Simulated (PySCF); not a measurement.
# Pb³⁺: changing the method

What do other methods print for Pb³⁺?

Program: PySCF 2.14.0. Level of theory: method and basis as typed in the scripts. These are calculated values, not measurements.

4 further runs of the same task are left out: 3 for a known fault of the program, 1 that didn't finish.

## Step 1: The atom

Pb³⁺: 1 atom, charge 3, spin multiplicity 2.

## Step 2: The run that the others are compared with

input.py reads:

```python
from pyscf import gto, scf

mol = gto.M(
    atom='Pb 0 0 0',
    basis='def2-tzvpp',
    ecp={'Pb': 'def2-tzvpp'},
    charge=3,
    spin=1,
    verbose=4,
)
mf = scf.ROHF(mol)
mf.kernel()
mf.dip_moment()
print('orbital energies (hartree):', mf.mo_energy[..., max(0, mol.nelec[1]-3):mol.nelec[0]+3].round(4))
```

Launch:

```console
$ python input.py
```

Its log is not repeated here.

It gives: E(SCF) = -190.014454 Eh, 6 cycles.

## Step 3: MP2 (UHF)

Run 1 changes step after the SCF: none → mp2; SCF type: ROHF → UHF.

input.py reads:

```python
from pyscf import gto, scf, mp

mol = gto.M(
    atom='Pb 0 0 0',
    basis='def2-tzvpp',
    ecp={'Pb': 'def2-tzvpp'},
    charge=3,
    spin=1,
    verbose=4,
)
mf = scf.UHF(mol)
mf.kernel()
mp.MP2(mf).kernel()
mf.dip_moment()
print('orbital energies (hartree):', [e[max(0, n-3):n+3].round(4) for e, n in zip(mf.mo_energy, mol.nelec)])
```

Launch:

```console
$ python input.py
```

The program printed:

```text
PySCF version 2.14.0

[INPUT] verbose = 4
[INPUT] num. atoms = 1
[INPUT] num. electrons = 19
[INPUT] charge = 3
[INPUT] spin (= nelec alpha-beta = 2S) = 1
[INPUT] symmetry False subgroup None
[INPUT] Mole.unit = angstrom
[INPUT] Symbol           X                Y                Z      unit          X                Y                Z       unit  Magmom
[INPUT]  1 Pb     0.000000000000   0.000000000000   0.000000000000 AA    0.000000000000   0.000000000000   0.000000000000 Bohr   0.0

nuclear repulsion = 0
number of shells = 16
number of NR pGTOs = 91
number of NR cGTOs = 50
basis = def2-tzvpp
ecp = {'Pb': 'def2-tzvpp'}

******** <class 'pyscf.scf.uhf.UHF'> ********
method = UHF
initial guess = minao
damping factor = 0
level_shift factor = 0
DIIS = <class 'pyscf.scf.diis.CDIIS'>
diis_start_cycle = 1
diis_space = 8
diis_damp = 0
SCF conv_tol = 1e-09
SCF conv_tol_grad = None
SCF max_cycles = 50
direct_scf = True
direct_scf_tol = 1e-13
number electrons alpha = 10  beta = 9
Set gradient conv threshold to 3.16228e-05
init E= -159.197023149202
[... the frontier-level lines of each cycle are left out ...]

cycle= 1 E= -189.918888331724  delta_E= -30.7  |g|= 0.961  |ddm|=  7.8
cycle= 2 E= -190.011026949813  delta_E= -0.0921  |g|= 0.142  |ddm|= 0.949
cycle= 3 E= -190.015019150991  delta_E= -0.00399  |g|= 0.0282  |ddm|= 0.24
cycle= 4 E= -190.015232262337  delta_E= -0.000213  |g|= 0.00209  |ddm|= 0.0355
cycle= 5 E= -190.015235592924  delta_E= -3.33e-06  |g|= 0.000134  |ddm|= 0.012
cycle= 6 E= -190.015235602179  delta_E= -9.26e-09  |g|= 1.37e-05  |ddm|= 0.000296
cycle= 7 E= -190.015235602329  delta_E= -1.49e-10  |g|= 9.71e-07  |ddm|= 7.22e-05
Extra cycle  E= -190.015235602329  delta_E= -4.26e-13  |g|= 2.48e-07  |ddm|= 2.71e-06
converged SCF energy = -190.015235602329  <S^2> = 0.75088522  2S+1 = 2.000885

******** <class 'pyscf.mp.ump2.UMP2'> ********
nocc = (np.int64(10), np.int64(9)), nmo = (50, 50)
E(UMP2) = -190.33944332598  E_corr = -0.32420772365034
E(SCS-UMP2) = -190.301733906494  E_corr = -0.286498304164762
E_corr(same-spin) = -0.118328035633437
E_corr(oppo-spin) = -0.205879688016902

WARN: System has nonzero charge 3; the dipole moment is origin-dependent.
Location of origin: [0. 0. 0.]

Dipole moment(X, Y, Z, Debye): -0.00000,  0.00000, -0.00000
orbital energies (hartree): [array([-2.1165, -2.1165, -1.4989, -0.8071, -0.8071, -0.8071]), array([-2.1001, -2.1001, -2.1001, -1.0823, -0.7345, -0.7345])]
```

Wall time 1.1 s (1 thread, shared host).

Outcome: E(SCF) = -190.015236 Eh (-0.0213 eV from the base), 7 cycles, E(MP2) − E(SCF) = -0.32421 Eh, ⟨S²⟩ = 0.751.

## Step 4: B3pw91 (ROKS)

Run 2 changes functional: none (Hartree–Fock) → b3pw91; SCF type: ROHF → ROKS; step after the SCF: none → analyze.

input.py, as its differences from that of step 2:

```diff
@@ -1,2 +1,2 @@
-from pyscf import gto, scf
+from pyscf import gto, dft
 
@@ -10,4 +10,5 @@
 )
-mf = scf.ROHF(mol)
+mf = dft.ROKS(mol, xc='b3pw91')
 mf.kernel()
+mf.mulliken_pop()
 mf.dip_moment()
```

Launch:

```console
$ python input.py
```

The program printed:

```text
[... 19 set-up lines left out, the same as in an earlier log ...]
******** <class 'pyscf.dft.roks.ROKS'> ********
method = ROKS
[... 12 set-up lines left out, the same as in an earlier log ...]
num. doubly occ = 9  num. singly occ = 1
XC library pyscf.dft.libxc version 7.0.0
    S. Lehtola, C. Steigemann, M. J.T. Oliveira, and M. A.L. Marques.,  SoftwareX 7, 1–5 (2018)
XC functionals = b3pw91
    A. D. Becke.,  J. Chem. Phys. 98, 5648 (1993)
radial grids:
    Treutler-Ahlrichs [JCP 102, 346 (1995); DOI:10.1063/1.469408] (M4) radial grids
[... 1 set-up line left out, the same as in an earlier log ...]
becke partition: Becke, JCP 88, 2547 (1988); DOI:10.1063/1.454033
pruning grids: <function nwchem_prune>
grids dens level: 3
symmetrized grids: False
atomic radii adjust function: <function treutler_atomic_radii_adjust>
small_rho_cutoff = 0
[... 1 set-up line left out, the same as in an earlier log ...]
tot grids = 23232
init E= -160.971234497927
  HOMO = -1.10467509722509  LUMO = -0.61678275463368  gap/eV = 13.27623
cycle= 1 E= -190.814190912042  delta_E= -29.8  |g|= 1.12  |ddm|= 7.62
  HOMO = -1.28547026250716  LUMO = -0.869145309975981  gap/eV = 11.32878
cycle= 2 E= -190.954545120904  delta_E= -0.14  |g|= 0.634  |ddm|= 1.62
  HOMO = -1.36823451926243  LUMO = -0.923457653395529  gap/eV = 12.10299
cycle= 3 E= -191.010781947596  delta_E= -0.0562  |g|= 0.00846  |ddm|= 0.551
  HOMO = -1.36521051888959  LUMO = -0.920979628989577  gap/eV = 12.08814
cycle= 4 E= -191.010793923667  delta_E= -1.2e-05  |g|= 0.000505  |ddm|= 0.00705
  HOMO = -1.36533273960696  LUMO = -0.921039645485873  gap/eV = 12.08983
cycle= 5 E= -191.010793963724  delta_E= -4.01e-08  |g|= 5.06e-06  |ddm|= 0.000556
  HOMO = -1.36533016649382  LUMO = -0.921034775995524  gap/eV = 12.08989
cycle= 6 E= -191.010793963729  delta_E= -4.21e-12  |g|= 4.6e-08  |ddm|= 3.82e-06
  HOMO = -1.3653301851441  LUMO = -0.921035120701152  gap/eV = 12.08988
Extra cycle  E= -191.010793963729  delta_E= -1.42e-13  |g|= 8.52e-09  |ddm|= 5.93e-08
converged SCF energy = -191.010793963729
 ** Mulliken pop  **
pop of  0 Pb 5s           0.06448
pop of  0 Pb 6s          -0.58449
pop of  0 Pb 7s           1.81842
pop of  0 Pb 8s           0.71498
pop of  0 Pb 9s           0.89519
pop of  0 Pb 10s          0.09142
pop of  0 Pb 5px         -0.20488
pop of  0 Pb 5py         -0.20488
pop of  0 Pb 5pz         -0.20488
pop of  0 Pb 6px          2.19582
pop of  0 Pb 6py          2.19582
pop of  0 Pb 6pz          2.19582
pop of  0 Pb 7px          0.00771
pop of  0 Pb 7py          0.00771
pop of  0 Pb 7pz          0.00771
pop of  0 Pb 8px          0.00156
pop of  0 Pb 8py          0.00156
pop of  0 Pb 8pz          0.00156
pop of  0 Pb 9px         -0.00021
pop of  0 Pb 9py         -0.00021
pop of  0 Pb 9pz         -0.00021
pop of  0 Pb 5dxy         1.84495
pop of  0 Pb 5dyz         1.84495
pop of  0 Pb 5dz^2        1.84495
pop of  0 Pb 5dxz         1.84495
pop of  0 Pb 5dx2-y2      1.84495
pop of  0 Pb 6dxy         0.15629
pop of  0 Pb 6dyz         0.15629
pop of  0 Pb 6dz^2        0.15629
pop of  0 Pb 6dxz         0.15629
pop of  0 Pb 6dx2-y2      0.15629
pop of  0 Pb 7dxy        -0.00124
pop of  0 Pb 7dyz        -0.00124
pop of  0 Pb 7dz^2       -0.00124
pop of  0 Pb 7dxz        -0.00124
pop of  0 Pb 7dx2-y2     -0.00124
pop of  0 Pb 5f-3         0.00000
pop of  0 Pb 5f-2         0.00000
pop of  0 Pb 5f-1         0.00000
pop of  0 Pb 5f+0         0.00000
pop of  0 Pb 5f+1         0.00000
pop of  0 Pb 5f+2         0.00000
pop of  0 Pb 5f+3         0.00000
pop of  0 Pb 6f-3         0.00000
pop of  0 Pb 6f-2         0.00000
pop of  0 Pb 6f-1         0.00000
pop of  0 Pb 6f+0         0.00000
pop of  0 Pb 6f+1         0.00000
pop of  0 Pb 6f+2         0.00000
pop of  0 Pb 6f+3         0.00000
 ** Mulliken atomic charges  **
charge of    0Pb =      3.00000

WARN: System has nonzero charge 3; the dipole moment is origin-dependent.
Location of origin: [0. 0. 0.]

Dipole moment(X, Y, Z, Debye): -0.00000,  0.00000, -0.00000
orbital energies (hartree): [-1.8841 -1.8841 -1.8841 -1.3653 -0.921  -0.921  -0.921 ]
```

Wall time 1.6 s (1 thread, shared host).

Outcome: E(SCF) = -191.010794 Eh, 6 cycles.

## Step 5: RHF

Run 3 changes SCF type: ROHF → RHF.

input.py, as its differences from that of step 2:

```diff
@@ -10,3 +10,3 @@
 )
-mf = scf.ROHF(mol)
+mf = scf.RHF(mol)
 mf.kernel()
```

Launch:

```console
$ python input.py
```

The program printed, shortened:

```text
[lines on the frontier levels of each cycle are left out]
[... 19 set-up lines left out, the same as in an earlier log ...]
******** <class 'pyscf.scf.rohf.ROHF'> ********
method = ROHF
[... 14 set-up lines left out, the same as in an earlier log ...]
init E= -159.197023149202
cycle= 1 E= -189.918888331724  delta_E= -30.7  |g|= 1.35  |ddm|=  7.8
cycle= 2 E= -190.010103334435  delta_E= -0.0912  |g|= 0.199  |ddm|= 0.982
cycle= 3 E= -190.014214604606  delta_E= -0.00411  |g|= 0.0419  |ddm|= 0.282
cycle= 4 E= -190.014453802276  delta_E= -0.000239  |g|= 0.000901  |ddm|= 0.0372
cycle= 5 E= -190.014454018  delta_E= -2.16e-07  |g|= 2.03e-05  |ddm|= 0.00343
cycle= 6 E= -190.014454018147  delta_E= -1.48e-10  |g|= 1.12e-06  |ddm|= 7.48e-05
Extra cycle  E= -190.014454018148  delta_E= -4.83e-13  |g|= 1.68e-07  |ddm|= 2.26e-06
converged SCF energy = -190.014454018148

WARN: System has nonzero charge 3; the dipole moment is origin-dependent.
Location of origin: [0. 0. 0.]

Dipole moment(X, Y, Z, Debye):  0.00000,  0.00000,  0.00000
orbital energies (hartree): [-2.1082 -2.1082 -2.1082 -1.2881 -0.7701 -0.7701 -0.7701]
```

It took 0.83 s on 1 thread, shared host.

This run: E(SCF) = -190.014454 Eh (no change), 6 cycles.

For an open shell PySCF turns the restricted class into the restricted open-shell one, so both scripts run the same method.

## Step 6: Bp86 (ROKS)

Run 4 changes functional: none (Hartree–Fock) → bp86; SCF type: ROHF → ROKS; step after the SCF: none → analyze.

input.py, as its differences from that of step 2:

```diff
@@ -1,2 +1,2 @@
-from pyscf import gto, scf
+from pyscf import gto, dft
 
@@ -10,4 +10,5 @@
 )
-mf = scf.ROHF(mol)
+mf = dft.ROKS(mol, xc='bp86')
 mf.kernel()
+mf.mulliken_pop()
 mf.dip_moment()
```

Launch:

```console
$ python input.py
```

The program printed:

```text
[... 36 set-up lines left out, the same as in an earlier log ...]
XC functionals = bp86
    A. D. Becke.,  Phys. Rev. A 38, 3098 (1988)
    J. P. Perdew.,  Phys. Rev. B 33, 8822 (1986)
[... 11 set-up lines left out, the same as in an earlier log ...]
init E= -161.205139121817
  HOMO = -1.07934959113053  LUMO = -0.6337666824956  gap/eV = 12.12493
cycle= 1 E= -190.788318510258  delta_E= -29.6  |g|= 1.24  |ddm|= 7.58
  HOMO = -1.28882443280849  LUMO = -0.895707897603442  gap/eV = 10.69725
cycle= 2 E= -190.928742608685  delta_E= -0.14  |g|= 0.849  |ddm|= 1.86
  HOMO = -1.3817234712428  LUMO = -0.96050955774913  gap/eV = 11.46181
cycle= 3 E= -191.030499062734  delta_E= -0.102  |g|= 0.00909  |ddm|= 0.674
  HOMO = -1.37829767895988  LUMO = -0.957963962628537  gap/eV = 11.43786
cycle= 4 E= -191.030514829103  delta_E= -1.58e-05  |g|= 0.00131  |ddm|= 0.0128
  HOMO = -1.37859266614662  LUMO = -0.958193123123303  gap/eV = 11.43965
cycle= 5 E= -191.030515110447  delta_E= -2.81e-07  |g|= 3.22e-06  |ddm|= 0.00122
  HOMO = -1.37859169228162  LUMO = -0.958192326801348  gap/eV = 11.43965
cycle= 6 E= -191.030515110448  delta_E= -1.22e-12  |g|= 7.64e-08  |ddm|= 3.34e-06
  HOMO = -1.37859164569185  LUMO = -0.958192285237163  gap/eV = 11.43965
Extra cycle  E= -191.030515110448  delta_E= 2.56e-13  |g|= 4.86e-08  |ddm|= 1.05e-07
converged SCF energy = -191.030515110448
 ** Mulliken pop  **
pop of  0 Pb 5s           0.06511
pop of  0 Pb 6s          -0.58992
pop of  0 Pb 7s           1.84645
pop of  0 Pb 8s           0.69112
pop of  0 Pb 9s           0.90593
pop of  0 Pb 10s          0.08130
pop of  0 Pb 5px         -0.20549
pop of  0 Pb 5py         -0.20549
pop of  0 Pb 5pz         -0.20549
pop of  0 Pb 6px          2.20008
pop of  0 Pb 6py          2.20008
pop of  0 Pb 6pz          2.20008
pop of  0 Pb 7px          0.00323
pop of  0 Pb 7py          0.00323
pop of  0 Pb 7pz          0.00323
pop of  0 Pb 8px          0.00251
pop of  0 Pb 8py          0.00251
pop of  0 Pb 8pz          0.00251
pop of  0 Pb 9px         -0.00033
pop of  0 Pb 9py         -0.00033
pop of  0 Pb 9pz         -0.00033
pop of  0 Pb 5dxy         1.83822
pop of  0 Pb 5dyz         1.83822
pop of  0 Pb 5dz^2        1.83822
pop of  0 Pb 5dxz         1.83822
pop of  0 Pb 5dx2-y2      1.83822
pop of  0 Pb 6dxy         0.16322
pop of  0 Pb 6dyz         0.16322
pop of  0 Pb 6dz^2        0.16322
pop of  0 Pb 6dxz         0.16322
pop of  0 Pb 6dx2-y2      0.16322
pop of  0 Pb 7dxy        -0.00144
pop of  0 Pb 7dyz        -0.00144
pop of  0 Pb 7dz^2       -0.00144
pop of  0 Pb 7dxz        -0.00144
pop of  0 Pb 7dx2-y2     -0.00144
pop of  0 Pb 5f-3         0.00000
pop of  0 Pb 5f-2         0.00000
pop of  0 Pb 5f-1         0.00000
pop of  0 Pb 5f+0         0.00000
pop of  0 Pb 5f+1         0.00000
pop of  0 Pb 5f+2         0.00000
pop of  0 Pb 5f+3         0.00000
pop of  0 Pb 6f-3         0.00000
pop of  0 Pb 6f-2         0.00000
pop of  0 Pb 6f-1         0.00000
pop of  0 Pb 6f+0         0.00000
pop of  0 Pb 6f+1         0.00000
pop of  0 Pb 6f+2         0.00000
pop of  0 Pb 6f+3         0.00000
 ** Mulliken atomic charges  **
charge of    0Pb =      3.00000

WARN: System has nonzero charge 3; the dipole moment is origin-dependent.
Location of origin: [0. 0. 0.]

Dipole moment(X, Y, Z, Debye): -0.00000, -0.00000,  0.00000
orbital energies (hartree): [-1.8174 -1.8174 -1.8174 -1.3786 -0.9582 -0.9582 -0.9582]
```

Run time: 1.6 s. Hardware: 1 thread, shared host.

Result: E(SCF) = -191.030515 Eh, 6 cycles.

## Step 7: All runs together

```csv
run,E(SCF) (hartree),from base (eV),cycles,"gap, α spin (eV)",after the SCF
base,-190.014454,0,6,n/a,n/a
MP2 (UHF),-190.015236,-0.0213,7,18.82,MP2 correlation -8.822 eV
b3pw91 (ROKS),-191.010794,not comparable,6,n/a,n/a
RHF,-190.014454,0.0000,6,n/a,n/a
bp86 (ROKS),-191.030515,not comparable,6,n/a,n/a
```

Wall time on 1 thread, shared host, start-up included: base 0.84 s; MP2 (UHF) 1.1 s; b3pw91 (ROKS) 1.6 s; RHF 0.83 s; bp86 (ROKS) 1.6 s.

**Reading.** No change of the SCF energy comes from RHF. A lower total energy from another functional means nothing by itself.
